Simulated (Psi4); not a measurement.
# CsCl (SMILES [Cl][Cs]): a chain of runs

We compute a structure relaxation (PBEh-3c/def2-mSVP), then vibrational wavenumbers of CsCl. 

The calculation is run with Psi4 1.11.

**Experimental background.**

From Huber and Herzberg, Constants of Diatomic Molecules, for the gas: bond length 2.90627 Å; harmonic wavenumber 214.17 cm⁻¹.

The results are compared with them further down.

### 1 The molecule

CsCl: 2 atoms, total charge 0, spin state singlet. As SMILES, `[Cl][Cs]`. The bond length is the measured one. The run starts from this shape.

Bond lengths: Cl1–Cs2 2.906 Å.

### 2 A geometry optimisation at PBEh-3c/def2-mSVP (density fitting, core potential) (run 1)

Input file calc.in:

```
memory 1600 mb

molecule {
  0 1
  Cl     0.000000     0.000000     0.000000
  Cs     0.000000     0.000000     2.906272
  units angstrom
}

set reference rks
set geom_maxiter 60

opt('pbeh-3c')
```

On the command line:

```bash
$ psi4 -n 1 calc.in calc.out
```

calc.out:

```text
[...]
    !!!  WARNING: ECP capability is in beta. Please check occupations closely.  !!!
[...]
  Running in c2v symmetry.
[...]
  Nuclear repulsion =   27.858408721726676
[...]
  Multiplicity = 1
[...]
  Nalpha       = 13
  Nbeta        = 13
[...]
    Number of basis functions: 42
[...]
   @DF-RKS iter   1:  -479.88232230869266   -6.01360e-01   1.28782e-02 ADIIS/DIIS
[...]
    !!!  WARNING: ECP capability is in beta. Please check occupations closely.  !!!
[...]
   @DF-RKS iter   7:  -479.94930934638762   -5.68434e-13   1.65796e-09 DIIS
[...]
    Orbital Energies [Eh]
    ---------------------
    Doubly Occupied:
       1A1  -102.142319     2A1    -9.607243     3A1    -7.289982
       1B2    -7.289617     1B1    -7.289617     4A1    -1.140485
       5A1    -0.737551     2B1    -0.589645     2B2    -0.589645
       6A1    -0.576849     7A1    -0.245241     3B2    -0.242181
       3B1    -0.242181
[...]
  @DF-RKS Final Energy:  -479.94930934638762
   => Energetics <=
    Nuclear Repulsion Energy =             27.6269881753020279
    One-Electron Energy =                -726.3453188386415604
    Two-Electron Energy =                 237.1445518939663373
    DFT Exchange-Correlation Energy =     -18.3753419494988250
    Empirical Dispersion Energy =          -0.0001886275155444
    VV10 Nonlocal Energy =                  0.0000000000000000
    Total Energy =                       -479.9493093463876221
[...]
 Multipole Moments:
 ------------------------------------------------------------------------------------
     Multipole            Electronic (a.u.)      Nuclear  (a.u.)        Total (a.u.)
 ------------------------------------------------------------------------------------
 L = 1.  Multiply by 2.5417464519 to convert [e a0] to [Debye]
 Dipole X            :          0.0000000            0.0000000            0.0000000
 Dipole Y            :          0.0000000            0.0000000            0.0000000
 Dipole Z            :         68.1544949          -64.1534843            4.0010106
 Magnitude           :                                                    4.0010106
[...]
  -Total Gradient:
     Atom            X                  Y                   Z
    ------   -----------------  -----------------  -----------------
       1        0.000000000000     0.000000000000     0.000016353487
       2        0.000000000000    -0.000000000000     0.000094335593
[...]
    Final optimized geometry and variables:
    Molecular point group: c2v
    Full point group: C_inf_v
    Geometry (in Angstrom), charge = 0, multiplicity = 1:
    CL           0.000000000000     0.000000000000    -2.320158164663
    CS           0.000000000000     0.000000000000     0.610458546748
    Psi4 run time: 0:00:04.71
[...]
```

The script printed:

```text
Optimizer: Optimization complete!
```

Wall time 5.7 s (1 thread of Intel Xeon 6975P-C (Granite Rapids), shared host); peak memory 0.28 GiB.

Steps, from the record of the run:

```tsv
step	energy from the first frame kept (eV)	largest force (eV/Å)
0	0.0000	0.1388
1	-0.0012	0.0485
2	-0.0015	0.0049
```

After the run. Bond lengths: Cl1–Cs2 2.931 Å.

### 3 Vibrational wavenumbers at PBEh-3c/def2-mSVP (density fitting, core potential) (run 2)

Input file job.py:

```python
import psi4

psi4.set_memory('1600 MB')
psi4.set_num_threads(1)
psi4.core.set_output_file('clcs.out', False)

molecule = psi4.geometry("""
0 1
Cl     0.000000     0.000000    -0.019274
Cs     0.000000     0.000000     2.911343
symmetry c1
""")

psi4.set_options({
    't': 600.0,
    'rotational_symmetry_number': 1,
})

e_tot = psi4.frequency('PBEH-3C')
print(f'total energy {e_tot:.8f} hartree = {e_tot * 27.211386:.5f} eV')
for k in ('ZPVE', 'ENTHALPY', 'GIBBS FREE ENERGY'):
    print(f'{k}: {psi4.variable(k):.8f} Eh')
```

On the command line:

```bash
$ python job.py
```

clcs.out:

```text
[...]
    !!!  WARNING: ECP capability is in beta. Please check occupations closely.  !!!
[...]
  Running in c1 symmetry.
[...]
  Nuclear repulsion =   27.626985454772839
[...]
  Multiplicity = 1
[...]
  Nalpha       = 13
  Nbeta        = 13
[...]
    Number of basis functions: 42
[...]
   @DF-RKS iter   1:  -479.88246389283057   -6.05876e-01   7.57735e-03 ADIIS/DIIS
[...]
   @DF-RKS iter  10:  -479.94930948326783   -3.97904e-13   7.60164e-10 DIIS
[...]
    Orbital Energies [Eh]
    ---------------------
    Doubly Occupied:
       1A   -102.142342     2A     -9.607269     3A     -7.290008
       4A     -7.289643     5A     -7.289643     6A     -1.140460
       7A     -0.737593     8A     -0.589621     9A     -0.589621
      10A     -0.576825    11A     -0.245260    12A     -0.242214
      13A     -0.242214
[...]
  @DF-RKS Final Energy:  -479.94930948326783
   => Energetics <=
    Nuclear Repulsion Energy =             27.6317267840997829
    One-Electron Energy =                -726.3544617320172847
    Two-Electron Energy =                 237.1489821950754902
    DFT Exchange-Correlation Energy =     -18.3753682059613546
    Empirical Dispersion Energy =          -0.0001885244644693
    VV10 Nonlocal Energy =                  0.0000000000000000
    Total Energy =                       -479.9493094832678253
[...]
 Multipole Moments:
 ------------------------------------------------------------------------------------
     Multipole            Electronic (a.u.)      Nuclear  (a.u.)        Total (a.u.)
 ------------------------------------------------------------------------------------
 L = 1.  Multiply by 2.5417464519 to convert [e a0] to [Debye]
 Dipole X            :         -0.0000000            0.0000000           -0.0000000
 Dipole Y            :          0.0000000            0.0000000            0.0000000
 Dipole Z            :         68.1424285          -64.1424825            3.9999460
 Magnitude           :                                                    3.9999460
[...]
  -Total Gradient:
     Atom            X                  Y                   Z
    ------   -----------------  -----------------  -----------------
       1        0.000000000000    -0.000000000000     0.000069257671
       2       -0.000000000000     0.000000000000     0.000040751582
[...]
  ==> Harmonic Vibrational Analysis <==
[...]
  Freq [cm^-1]                 230.7891
[...]
  IR activ [km/mol]            44.2410
[...]
  Total E_0, Enthalpy at 0 [K]                                                         -479.94878357 [Eh]
[...]
  Total H, Enthalpy at  600.00 [K]                                                     -479.94071071 [Eh]
[...]
  Total G, Gibbs energy at  600.00 [K]                                                 -480.00492642 [Eh]
[...]
```

The script printed:

```text
Warning: used thermodynamics relations inappropriate for low-frequency modes: ['230.7891']
total energy -479.94930935 hartree = -13060.08592 eV
ZPVE: 0.00052578 Eh
ENTHALPY: -479.94071071 Eh
GIBBS FREE ENERGY: -480.00492642 Eh
```

It took 9.6 s on 1 thread of Intel Xeon 6975P-C (Granite Rapids), shared host; peak memory 0.27 GiB.

### 4 What came out

| quantity | value |
| --- | --- |
| run 1, PBEh-3c/def2-mSVP: total energy at the end | -479.94931 Eh |
| run 1, PBEh-3c/def2-mSVP: dipole moment | 10.17 D |
| run 1, PBEh-3c/def2-mSVP: HOMO energy | -6.59 eV |
| run 1, PBEh-3c/def2-mSVP: LUMO energy | -0.93 eV |
| run 1, PBEh-3c/def2-mSVP: HOMO–LUMO gap | 5.66 eV |
| run 1, PBEh-3c/def2-mSVP: bond length | 2.931 Å |
| run 2, PBEh-3c/def2-mSVP: harmonic wavenumber | 231 cm⁻¹ |
| run 2, PBEh-3c/def2-mSVP: zero-point energy | 1.4 kJ/mol |
| run 2, PBEh-3c/def2-mSVP: ideal-gas entropy at 600 K (symmetry number 1 as used) | 67.2 cal/(mol K) |

In words: The optimisation (run 1, PBEh-3c/def2-mSVP) took 3 steps and changed the energy by -0.001 eV. The one mode (run 2, PBEh-3c/def2-mSVP) is real, so the shape is a minimum at this level. Experiment gives 214 cm⁻¹ for the harmonic wavenumber (Huber and Herzberg, Constants of Diatomic Molecules), so the computed value is 17 cm⁻¹ (8 %) too high.
